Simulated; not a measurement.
## TiO under changes of volume

One of the cells (9.802 Å³/atom); the others are scaled copies at fixed shape and fractional positions:

```
Ti O
1.0
     2.85161    0.00000    0.00000
    -1.42580    2.46956    0.00000
     0.00000    0.00000    5.56750
Ti O
2 2
Direct
  0.66667 0.33333 0.75000
  0.33333 0.66667 0.25000
  0.00000 0.00000 0.50000
  0.00000 0.00000 0.00000
```

The cell comes from a database or a generator and needn't be the stable form of this composition.

- Program: an electronic-structure code
- Functional: LDA
- Potentials or basis: built-in PAW
- Cutoff: 420 eV (not typed: the program's choice for these potentials)
- k mesh: 11 × 11 × 5
- Occupations: fermi-dirac, width 0.05 eV
- Spin: no spin polarisation

```csv
volume (Å³/atom),energy over the lowest point (meV/atom),pressure (GPa)
9.214,0.00,-3.2
9.410,7.15,-8.4
9.606,20.39,-13.1
9.802,39.06,-17.3
9.998,62.47,-21.0
10.194,90.29,-24.3
10.390,?,?
```

Problem. What does the run at 10.390 Å³/atom give?

Solution. Energy over the lowest point 121.83 meV/atom; pressure -27.2 GPa.

Worked out: A Birch-Murnaghan fit of order 3 (a polynomial in V^(-2/3)) to the other rows has its minimum at 9.10 Å³/atom, just outside them, with B0 = V·E''(V) = 275 GPa and B' = 4.3 at fixed shape and positions, which overstates the stiffness. It gives 121.91 meV/atom at 10.390 Å³/atom, against the run's 121.83, and -dE/dV = -27.3 GPa, against -27.2.

Energies are extrapolated to zero smearing.

Caveats: the PAW data sets come from PBE, with cores solved anew for the run's functional, which leaves a small shift of forces and pressure.

Cost: 7 timed runs behind this (LDA single point; inputs of 4 atoms) took 1.4 to 2 s of wall time each (median 1.5 s), on 2 threads of Arm Neoverse V1. Launch command: `dft run input.yaml --threads 2 --pin off --max-ram 5632MiB --backend cpu --events-out ev --progress --plain --runs-dir out`. The hosts were shared, so the times are rough. The program was a development build.
